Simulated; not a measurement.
# P: a trial structure relaxed

Where does this trial cell of P go when cell and atoms are let free?

Computed with an electronic-structure code (DFT PBE, scalar-relativistic, plane waves, PAW, unless a step's input says otherwise).

### 1 The structure to begin with

The structure is hexagonal, space group P6_422 (No. 181). Conventional cell: a = 3.457 Å, b = 3.457 Å, c = 3.785 Å, α = 90.00°, β = 90.00°, γ = 120.00°. P (site symmetry 222) has 4 P at 2.14 Å as nearest neighbours.

As a file:

```cif
data_structure
_symmetry_space_group_name_H-M 'P 1'
_symmetry_Int_Tables_number 1
_cell_length_a 3.4569
_cell_length_b 3.4569
_cell_length_c 3.7853
_cell_angle_alpha 90.000
_cell_angle_beta 90.000
_cell_angle_gamma 120.000
_cell_volume 39.17
loop_
_atom_site_label
_atom_site_type_symbol
_atom_site_fract_x
_atom_site_fract_y
_atom_site_fract_z
_atom_site_occupancy
P1 P 0.00000 0.50000 0.33333 1
P2 P 0.50000 0.50000 0.66667 1
P3 P 0.50000 0.00000 0.00000 1
```

Recipe of the guess: 4-connected net of one element (P6_422, No. 181). The dimensions are guesses.

### 2 Probe: one point on a coarse mesh

File input.yaml:

```yaml
crystal:
  lattice:
    - [3.45688264, 0.0, 0.0]
    - [-1.72844132, 2.99374818, 0.0]
    - [0.0, 0.0, 3.78534219]
  atoms:
    - { symbol: P, position: [0.0, 0.5, 0.33333333] }
    - { symbol: P, position: [0.5, 0.5, 0.66666667] }
    - { symbol: P, position: [0.5, 0.0, 0.0] }
basis:
  ecutwfc: 420
kpoints:
  mp_grid: { grid: [6, 6, 4] }
hamiltonian:
  xc: pbe
scf:
  occupations: { method: gaussian, width: 0.1 }
  lower_state_search: "off"
output:
  forces: true
  stress: true
  eigenvalues: true
```

Started as:

```sh
$ dft run input.yaml --threads 1 --pin off --max-ram 2560MiB --backend cpu --events-out ev --progress --plain --runs-dir out
```

Standard output (excerpt; [...] marks lines left out):

```text
[...]
SCF converged after 6 iterations
Free energy (F): -2264.086254 eV
[...]
E sigma→0 (E₀):  -2264.074870 eV
Entropy (-TS):   -0.022767 eV (-7.589 meV/atom)
Fermi energy:    13.148350 eV
[...]
--- Forces (eV/Å), atoms counted from 1 ---
  atom   1  P      0.00000000     0.00000000     0.00000000
  atom   2  P     -0.00000000     0.00000000     0.00000000
  atom   3  P     -0.00000000     0.00000000    -0.00000000
[...]
--- Stress (GPa, compression-positive) ---
       25.978925       0.000000      -0.000000
        0.000000      25.978925      -0.000000
       -0.000000      -0.000000      46.187089
  P = ⅓ Tr σ = 32.7150 GPa (327.150 kbar)
--- Band table (eV; the first three rows and the last of 21) ---
  k-point 0: bands = ["-5.4303", "3.5137", "3.5137", "6.3087", "9.4897", "9.4897", "12.0247", "12.0247", "15.5695", "16.1064", "16.1064", "17.0701"]
[...]
```

It took 1.3 s on 1 thread of Arm Neoverse V1, shared host; peak memory 0.26 GiB.

Read-out: pressure 32.7 GPa, largest force 0.00 eV/Å, gap on this mesh none (metal). A guess like this is first relaxed loosely on the coarse mesh.

### 3 Rough relaxation on the coarse mesh

input.yaml, as its differences from that of step 2:

```diff
@@ -22 +22,6 @@
   eigenvalues: true
+relax:
+  adjacent_minimum: "off"
+  f_tol: 0.04
+  max_steps: 70
+  cell: { stress_tol: 0.4 }
```

Started as:

```sh
$ dft run input.yaml --threads 1 --pin off --max-ram 2560MiB --backend cpu --events-out ev --progress --plain --runs-dir out
```

Standard output:

```text
Warning: RAYON_NUM_THREADS=1 ignored (pool sized by the plan → 1); use --threads N
Engine: dft, aarch64-unknown-linux-gnu
Pseudopotentials: kind: paw
Pseudopotential: P, paw, valence charge 5, recommended cutoff 420 eV (normal), P.paw
Functional definition: PBE
  parameter kappa = 0.804
  parameter beta = 0.06672455060314922
  exchange = pbe_x(kappa = kappa, mu = beta*pi^2/3)
  correlation = pbe_c(beta = beta)
Crystal: 3 atoms, lattice volume = 39.175 Å³
Basis set: ecut = 420 eV, 775 PW (Γ), exchange–correlation on 48×48×54 points (8 copies of the dense FFT grid, shifted against one another)
Bands: 12, of which v1, the nominal top of the filled ones, is band 8 counted from 1 (7 counted from 0)
Symmetry: 12 space group operations
Space group: P6422 (ITA 181), of the structure as read, at distance tolerance 3.4e-5 Å
k-points: 21 of 144 (time reversal used)
Non-local potential: P, projectors of the file, l = 0: 2, l = 1: 2, l = 2: 2
PAW form: soft (Blöchl's): semilocal exchange-correlation on the pseudo side does not see the compensation charge
PAW one-centre angular grid: P, 110 points (default); XC on 64 Gauss nodes
Initial density: superposition of atomic densities (neutral atoms: chi_scale 0, normalization atom), corrected by the library's trained network
Initial wavefunctions: pseudopotential atomic-orbital guess
Functional: x = pbe(κ = 0.804, μ = 0.2195149727645171), c = pbe(β = 0.06672455060314922)
SCF iter   1: F=—  HF=-2264.085227 eV  |F-HF|=—  |Δ(HF+E_count)|=         —  Δρ=4.32e-3  dr2=2.97e-3  ethr=1.77e-3  ⟨swp⟩=6.1  Hψ=1902  notcnv=0
preconditioner: auto → none  [metal: Δε(μ)=0.032 eV  Ē_g=11.074 eV  σ=0.100 eV  W_gap=0.18  n_scr=8 (ndim 8)  ℏωp=23.0 eV  f_vac=0.000  D(μ)=4.55/eV (n_scr^D=70)  sad-step TF]
SCF iter   2: F=—  HF=-2264.086010 eV  |F-HF|=—  |Δ(HF+E_count)|=   7.83e-4  Δρ=2.61e-3  dr2=1.13e-3  ethr=1.98e-5  ⟨swp⟩=1.9  Hψ=465  notcnv=0
SCF iter   3: F=—  HF=-2264.086256 eV  |F-HF|=—  |Δ(HF+E_count)|=   2.47e-4  Δρ=2.52e-4  dr2=2.46e-5  ethr=7.53e-6  ⟨swp⟩=2.0  Hψ=406  notcnv=0
SCF iter   4: F=—  HF=-2264.086254 eV  |F-HF|=—  |Δ(HF+E_count)|=   2.41e-6  Δρ=6.20e-5  dr2=7.64e-7  ethr=1.64e-7  ⟨swp⟩=2.4  Hψ=404  notcnv=0
iter 5 did not close the SCF: its close was put off for the readings that it lacked (scf_convergence_deferred on its scf_iter line)
SCF iter   5: F=-2264.086254 eV  HF=-2264.086254 eV  |F-HF|=7.52e-9  |Δ(HF+E_count)|=   1.73e-7  Δρ=7.28e-6  dr2=1.07e-8  ethr=5.09e-9  ⟨swp⟩=2.0  Hψ=405  notcnv=0
SCF iter   6: F=-2264.086254 eV  HF=-2264.086254 eV  |F-HF|=5.84e-10  |Δ(HF+E_count)|=   8.50e-9  Δρ=1.90e-6  dr2=1.16e-9  ethr=7.15e-11  ⟨swp⟩=3.7  Hψ=1217  notcnv=0
SCF 1 converged in 6 iterations: F = -2264.086254 eV  dr2 = 1.16e-9
relax step   1: F+E_penalty+E_count = -2264.08625416 eV  Δ(F+E_penalty+E_count) = +0.000e0 eV  max|allowed force component| = 2.344e-16 eV/Å  Δτ_max = 0.0000 Å  P = +32.715 GPa  Ω = 39.175 Å³  (6 SCF iters, dr2 threshold 1.00e-7 eV, accepted)
Crystal: 3 atoms, lattice volume = 42.357 Å³
Basis set: ecut = 420 eV, 823 PW (Γ), exchange–correlation on 48×48×54 points (8 copies of the dense FFT grid, shifted against one another)
Initial density: handed on by an earlier stage of this run
Initial wavefunctions: those handed on with the density
iter 1 solved again at ethr=1.16e-4 eV; its pass at ethr=3.10e-3 eV (dr2=1.74e-2 eV) is discarded
SCF iter   1: F=—  HF=-2264.716288 eV  |F-HF|=—  |Δ(HF+E_count)|=         —  Δρ=6.53e-3  dr2=1.62e-2  ethr=1.16e-4  ⟨swp⟩=2.1  Hψ=2156  notcnv=0
preconditioner: auto → none  [metal: Δε(μ)=0.062 eV  Ē_g=10.564 eV  σ=0.100 eV  W_gap=0.34  n_scr=8 (ndim 8)  ℏωp=22.1 eV  f_vac=0.000  D(μ)=3.22/eV (n_scr^D=28)]
SCF iter   2: F=—  HF=-2264.711266 eV  |F-HF|=—  |Δ(HF+E_count)|=   5.02e-3  Δρ=2.65e-3  dr2=2.03e-3  ethr=1.08e-4  ⟨swp⟩=2.1  Hψ=395  notcnv=0
SCF iter   3: F=—  HF=-2264.710780 eV  |F-HF|=—  |Δ(HF+E_count)|=   4.86e-4  Δρ=3.86e-4  dr2=3.50e-5  ethr=1.35e-5  ⟨swp⟩=2.0  Hψ=406  notcnv=0
SCF iter   4: F=—  HF=-2264.710781 eV  |F-HF|=—  |Δ(HF+E_count)|=   1.14e-6  Δρ=2.41e-5  dr2=1.26e-7  ethr=2.33e-7  ⟨swp⟩=1.6  Hψ=287  notcnv=0
iter 5 did not close the SCF: its close was put off for the readings that it lacked (scf_convergence_deferred on its scf_iter line)
SCF iter   5: F=-2264.710781 eV  HF=-2264.710781 eV  |F-HF|=9.17e-10  |Δ(HF+E_count)|=   1.27e-7  Δρ=5.91e-6  dr2=7.49e-9  ethr=8.40e-10  ⟨swp⟩=2.0  Hψ=430  notcnv=0
SCF iter   6: F=-2264.710781 eV  HF=-2264.710781 eV  |F-HF|=7.73e-12  |Δ(HF+E_count)|=  1.82e-12  Δρ=2.28e-7  dr2=2.51e-11  ethr=4.99e-11  ⟨swp⟩=3.6  Hψ=1235  notcnv=0
SCF 2 converged in 6 iterations: F = -2264.710781 eV  dr2 = 2.51e-11
relax step   2: F+E_penalty+E_count = -2264.71078097 eV  Δ(F+E_penalty+E_count) = -6.245e-1 eV  max|allowed force component| = 3.947e-16 eV/Å  Δτ_max = 0.0000 Å  P = +19.906 GPa  Ω = 42.357 Å³  energy of the carried Pulay correction = -8.996e-4 eV  (6 SCF iters, dr2 threshold 3.00e-7 eV, accepted)
Crystal: 3 atoms, lattice volume = 45.186 Å³
Basis set: ecut = 420 eV, 859 PW (Γ), exchange–correlation on 48×48×54 points (8 copies of the dense FFT grid, shifted against one another)
iter 1 solved again at ethr=6.09e-5 eV; its pass at ethr=3.10e-3 eV (dr2=9.14e-3 eV) is discarded
SCF iter   1: F=—  HF=-2265.097861 eV  |F-HF|=—  |Δ(HF+E_count)|=         —  Δρ=4.74e-3  dr2=8.55e-3  ethr=6.09e-5  ⟨swp⟩=2.4  Hψ=2226  notcnv=0
preconditioner: auto → none  [metal: Δε(μ)=0.012 eV  Ē_g=10.172 eV  σ=0.100 eV  W_gap=0.07  n_scr=8 (ndim 8)  ℏωp=21.4 eV  f_vac=0.000  D(μ)=2.99/eV (n_scr^D=22)]
SCF iter   2: F=—  HF=-2265.095581 eV  |F-HF|=—  |Δ(HF+E_count)|=   2.28e-3  Δρ=1.96e-3  dr2=1.14e-3  ethr=5.70e-5  ⟨swp⟩=1.8  Hψ=359  notcnv=0
SCF iter   3: F=—  HF=-2265.095389 eV  |F-HF|=—  |Δ(HF+E_count)|=   1.92e-4  Δρ=2.69e-4  dr2=1.83e-5  ethr=7.59e-6  ⟨swp⟩=2.2  Hψ=409  notcnv=0
SCF iter   4: F=—  HF=-2265.095402 eV  |F-HF|=—  |Δ(HF+E_count)|=   1.22e-5  Δρ=1.87e-5  dr2=8.42e-8  ethr=1.22e-7  ⟨swp⟩=2.5  Hψ=350  notcnv=0
iter 5 did not close the SCF: its close was put off for the readings that it lacked (scf_convergence_deferred on its scf_iter line)
SCF iter   5: F=-2265.095402 eV  HF=-2265.095402 eV  |F-HF|=1.49e-9  |Δ(HF+E_count)|=   9.84e-8  Δρ=3.69e-6  dr2=4.17e-9  ethr=5.62e-10  ⟨swp⟩=2.1  Hψ=417  notcnv=0
SCF iter   6: F=-2265.095402 eV  HF=-2265.095402 eV  |F-HF|=4.09e-12  |Δ(HF+E_count)|=  8.12e-10  Δρ=2.19e-7  dr2=1.76e-11  ethr=2.78e-11  ⟨swp⟩=3.0  Hψ=1227  notcnv=0
SCF 3 converged in 6 iterations: F = -2265.095402 eV  dr2 = 1.76e-11
relax step   3: F+E_penalty+E_count = -2265.09540179 eV  Δ(F+E_penalty+E_count) = -3.846e-1 eV  max|allowed force component| = 3.762e-16 eV/Å  Δτ_max = 0.0000 Å  P = +11.995 GPa  Ω = 45.186 Å³  energy of the carried Pulay correction = -1.635e-3 eV  (6 SCF iters, dr2 threshold 3.00e-7 eV, accepted)
[... from here on, the SCF cycles and remarks between the steps are left out ...]
relax step   4: F+E_penalty+E_count = -2265.35580547 eV  Δ(F+E_penalty+E_count) = -2.604e-1 eV  max|allowed force component| = 6.785e-16 eV/Å  Δτ_max = 0.0000 Å  P = +5.410 GPa  Ω = 47.612 Å³  energy of the carried Pulay correction = -2.218e-3 eV  (6 SCF iters, dr2 threshold 3.00e-7 eV, accepted)
relax step   5: F+E_penalty+E_count = -2265.54748133 eV  Δ(F+E_penalty+E_count) = -1.917e-1 eV  max|allowed force component| = 2.961e-16 eV/Å  Δτ_max = 0.0000 Å  P = +3.399 GPa  Ω = 47.418 Å³  energy of the carried Pulay correction = -2.124e-3 eV  (6 SCF iters, dr2 threshold 3.00e-7 eV, accepted)
relax step   6: F+E_penalty+E_count = -2265.64736052 eV  Δ(F+E_penalty+E_count) = -9.988e-2 eV  max|allowed force component| = 3.454e-16 eV/Å  Δτ_max = 0.0000 Å  P = +1.379 GPa  Ω = 47.447 Å³  energy of the carried Pulay correction = -2.086e-3 eV  (6 SCF iters, dr2 threshold 3.00e-7 eV, accepted)
relax step   7: F+E_penalty+E_count = -2265.68801915 eV  Δ(F+E_penalty+E_count) = -4.066e-2 eV  max|allowed force component| = 2.652e-16 eV/Å  Δτ_max = 0.0000 Å  P = -0.088 GPa  Ω = 46.925 Å³  energy of the carried Pulay correction = -1.907e-3 eV  (6 SCF iters, dr2 threshold 3.00e-7 eV, accepted)
relax step   8: F+E_penalty+E_count = -2265.69206773 eV  Δ(F+E_penalty+E_count) = -4.049e-3 eV  max|allowed force component| = 1.712e-16 eV/Å  Δτ_max = 0.0000 Å  P = +0.011 GPa  Ω = 47.243 Å³  energy of the carried Pulay correction = -2.001e-3 eV  (6 SCF iters, dr2 threshold 3.00e-7 eV, accepted)
relax step   9: F+E_penalty+E_count = -2265.69285398 eV  Δ(F+E_penalty+E_count) = -7.863e-4 eV  max|allowed force component| = 1.357e-16 eV/Å  Δτ_max = 0.0000 Å  P = +0.052 GPa  Ω = 47.093 Å³  energy of the carried Pulay correction = -1.959e-3 eV  (6 SCF iters, dr2 threshold 3.00e-7 eV, accepted)
relax step  10: F+E_penalty+E_count = -2265.76038012 eV  Δ(F+E_penalty+E_count) = -6.753e-2 eV  max|allowed force component| = 2.220e-16 eV/Å  Δτ_max = 0.0000 Å  P = +1.360 GPa  Ω = 47.093 Å³  stress off target by 3.23e0 GPa  SCF on the basis re-selected at this cell (its energy is not comparable with the rows above)  (6 SCF iters)
relax step  11: F+E_penalty+E_count = -2265.76510065 eV  Δ(F+E_penalty+E_count) = -4.721e-3 eV  max|allowed force component| = 9.869e-17 eV/Å  Δτ_max = 0.0000 Å  P = +0.414 GPa  Ω = 47.476 Å³  energy of the carried Pulay correction = -6.537e-5 eV  (6 SCF iters, dr2 threshold 3.00e-7 eV, accepted)
relax step  12: F+E_penalty+E_count = -2265.76538127 eV  Δ(F+E_penalty+E_count) = -2.806e-4 eV  max|allowed force component| = 9.946e-17 eV/Å  Δτ_max = 0.0000 Å  P = -0.021 GPa  Ω = 47.703 Å³  energy of the carried Pulay correction = -1.112e-4 eV  (6 SCF iters, dr2 threshold 3.00e-7 eV, accepted)
iter 1 solved again at ethr=1.17e-7 eV; its pass at ethr=3.10e-3 eV (dr2=1.75e-5 eV) is discarded
SCF iter   1: F=—  HF=-2265.765486 eV  |F-HF|=—  |Δ(HF+E_count)|=         —  Δρ=1.17e-5  dr2=5.41e-9  ethr=1.17e-7  ⟨swp⟩=4.0  Hψ=2682  notcnv=0
eigensolver tolerance schedule: the retry pair's looser diagonalisation over-reported the residual by 3239.80 of it (diagonalisation noise at 0.14 of the residual, at the tolerance the schedule requests for it); recorded, not acted on — ethr = c·dr2/N_el stays at c = 1.0e-1
SCF iter   2: F=—  HF=-2265.765490 eV  |F-HF|=—  |Δ(HF+E_count)|=   3.55e-6  Δρ=6.03e-6  dr2=1.48e-9  ethr=3.60e-11  ⟨swp⟩=3.1  Hψ=486  notcnv=0
iter 3 did not close the SCF: its close was put off for the readings that it lacked (scf_convergence_deferred on its scf_iter line)
SCF iter   3: F=-2265.765490 eV  HF=-2265.765490 eV  |F-HF|=8.64e-12  |Δ(HF+E_count)|=   2.06e-8  Δρ=2.94e-7  dr2=2.91e-11  ethr=9.87e-12  ⟨swp⟩=2.0  Hψ=408  notcnv=0
iter 4 did not close the SCF: its close was put off for the readings that it lacked (scf_convergence_deferred on its scf_iter line)
SCF iter   4: F=-2265.765490 eV  HF=-2265.765490 eV  |F-HF|=9.09e-13  |Δ(HF+E_count)|=  6.37e-12  Δρ=1.15e-7  dr2=3.03e-12  ethr=1.00e-12  ⟨swp⟩=1.2  Hψ=257  notcnv=0
iter 5 did not close the SCF: its close was put off for the readings that it lacked (scf_convergence_deferred on its scf_iter line)
SCF iter   5: F=-2265.765490 eV  HF=-2265.765490 eV  |F-HF|=0.00e0  |Δ(HF+E_count)|=  9.09e-13  Δρ=1.79e-8  dr2=6.18e-14  ethr=1.00e-12  ⟨swp⟩=1.0  Hψ=253  notcnv=0
iter 6 did not close the SCF: its close was put off for the readings that it lacked (scf_convergence_deferred on its scf_iter line)
SCF iter   6: F=-2265.765490 eV  HF=-2265.765490 eV  |F-HF|=1.36e-12  |Δ(HF+E_count)|=  9.09e-13  Δρ=1.46e-9  dr2=3.71e-16  ethr=1.00e-12  ⟨swp⟩=1.0  Hψ=253  notcnv=0
SCF iter   7: F=-2265.765490 eV  HF=-2265.765490 eV  |F-HF|=0.00e0  |Δ(HF+E_count)|=  4.55e-13  Δρ=8.27e-10  dr2=1.98e-16  ethr=1.00e-12  ⟨swp⟩=3.3  Hψ=1058  notcnv=0
SCF 13 converged in 7 iterations: F = -2265.765490 eV  dr2 = 1.98e-16
relax step  13: F+E_penalty+E_count = -2265.76548953 eV  Δ(F+E_penalty+E_count) = -1.083e-4 eV  max|allowed force component| = 9.098e-17 eV/Å  Δτ_max = 0.0000 Å  P = -0.021 GPa  Ω = 47.703 Å³  stress off target by 4.19e-2 GPa  SCF on the basis re-selected at this cell (its energy is not comparable with the rows above)  (7 SCF iters)
basis re-selected at this cell: Δ(F+E_penalty+E_count) = -1.083e-4 eV, ΔP = -0.000 GPa vs the last step (what re-selecting the basis moved, of the pressure what is left beyond the Pulay correction that the steps carried, after the strain that the cell walked since its last selection, with what the two solves' SCF thresholds leave and, on support functions, any second-order correction that the steps lacked; it is no measure of the basis error at this ecutwfc). This SCF's stress stands 4.19e-2 GPa from its target on what of the cell is left free (relax.cell.stress_tol is 4.00e-1 GPa) and its largest allowed force component is 9.10e-17 eV/Å (relax.f_tol is 4.00e-2 eV/Å): within both
SCF converged after 7 iterations
Free energy (F): -2265.765490 eV
Harris-Foulkes:  -2265.765490 eV  (|F-HF|=0.00e0)
Internal energy: -2265.760622 eV  (E = F + TS)
E sigma→0 (E₀):  -2265.763056 eV
Entropy (-TS):   -0.004867 eV (-1.622 meV/atom)
Fermi energy:    9.819195 eV
--- Per-component energies (eV) ---
  E_band       = 47.453760
  E_kinetic    = 211.055707
  E_local      = -104.608759  (includes V_loc(G=0)·N_el)
  E_nonlocal   = 100.375474
  E_hartree    = 22.793168
  E_xc         = -184.497946
  E_vxc        = -182.622466  (∫ρ·V_xc dr)
  E_paw        = -1707.656867  (= ΣΔE_a)
  E_vpaw       = -22.332541  (= ΣTr[D̂ρ^β])
  E_aug_tail   = 0.000011  (compensation charges beyond the density's cutoff)
  E_ewald      = -603.221410
  E_smearing   = -0.004867  (= −TS)
  E_closure    = 0.000000  (closes the sum)
  Σ components = -2265.765490   (vs F -2265.765490, Δ=0.00e0)
--- Forces (eV/Å), atoms counted from 1 ---
  atom   1  P      0.00000000    -0.00000000    -0.00000000
  atom   2  P      0.00000000     0.00000000     0.00000000
  atom   3  P     -0.00000000     0.00000000     0.00000000
  max |Σ_I F_I| component: 6.01e-17 eV/Å
--- Stress (GPa, compression-positive) ---
       -0.041915       0.000000       0.000000
        0.000000      -0.041915      -0.000000
        0.000000      -0.000000       0.021282
  P = ⅓ Tr σ = -0.0208 GPa (-0.208 kbar)
--- Band table (eV; the first three rows and the last of 21) ---
  k-point 0: bands = ["-6.1934", "-0.6800", "-0.6800", "6.8746", "8.8985", "8.8985", "11.4866", "11.4866", "12.7704", "12.7704", "14.2297", "14.4162"]
  k-point 1: bands = ["-5.8403", "-3.0532", "2.2449", "7.1518", "8.7384", "8.7943", "9.2309", "11.5987", "12.1527", "13.3073", "13.4341", "14.0227"]
  k-point 2: bands = ["-4.7870", "-4.7870", "5.0267", "6.3576", "7.9114", "7.9114", "8.7558", "12.0202", "12.0202", "12.9700", "12.9700", "13.7847"]
  k-point 20: bands = ["-2.0847", "-0.6519", "-0.6519", "2.3438", "3.6529", "3.6529", "10.5170", "10.5170", "11.9226", "11.9226", "12.7305", "14.9075"]
--- Relaxed structure (11 steps of the walk, 11 accepted, 2 SCFs on fresh bases) ---
  F+E_penalty+E_count = -2265.76548953 eV   max|allowed force component| = 9.098e-17 eV/Å   (the final SCF, on the basis selected at the relaxed cell)
  cell:  # Å, volume = 47.7035 Å³
    - [3.347791409667654, -4.966103607699923e-33, -1.706650695949835e-17]
    - [-1.673895704833827, 2.899272407343505, 8.533253479749173e-18]
    - [-1.8688100118551285e-17, 6.4396935838343935e-34, 4.914763491178431]
  atoms:
    - { symbol: P, position: [-2.589483641658719e-17, 0.49999999999999994, 0.33333333333333326] }
    - { symbol: P, position: [0.5, 0.49999999999999994, 0.6666666666666665] }
    - { symbol: P, position: [0.5, -3.7884239957803205e-34, 3.851859888774472e-34] }
```

Run time: 21 s. Hardware: 1 thread of Arm Neoverse V1, shared host; peak memory 0.29 GiB.

Step by step:

```csv
step,energy from step 1 (eV/cell),largest force component (eV/Å),pressure (GPa),volume (Å³)
1,0.0000,0.0000,32.71,39.17
2,-0.6245,0.0000,19.91,42.36
3,-1.0091,0.0000,12.00,45.19
4,-1.2696,0.0000,5.41,47.61
5,-1.4612,0.0000,3.40,47.42
6,-1.5611,0.0000,1.38,47.45
7,-1.6018,0.0000,-0.09,46.93
8,-1.6058,0.0000,0.01,47.24
9,-1.6066,0.0000,0.05,47.09
10,-1.6741,0.0000,1.36,47.09
11,-1.6788,0.0000,0.41,47.48
12,-1.6791,0.0000,-0.02,47.70
13,-1.6792,0.0000,-0.02,47.70
```

Step 1 is the start. Steps 10, 13 each repeat the geometry before them on a plane-wave basis chosen anew, so the energy can jump there without any move.

|  | before | after | change |
| --- | --- | --- | --- |
| a (Å) | 3.457 | 3.348 | -3.2 % |
| b (Å) | 3.457 | 3.348 | -3.2 % |
| c (Å) | 3.785 | 4.915 | +29.8 % |
| volume (Å³/atom) | 13.06 | 15.90 | +21.8 % |
| shortest distance (Å) | 2.140 | 2.342 | +9.4 % |
| space group (0.01 Å) | P6_422 | P6_422 | same |

Forces and stress were held to the start's 12 operations: a distortion of lower symmetry was not tested.

(Continued in part 2 of 2.)
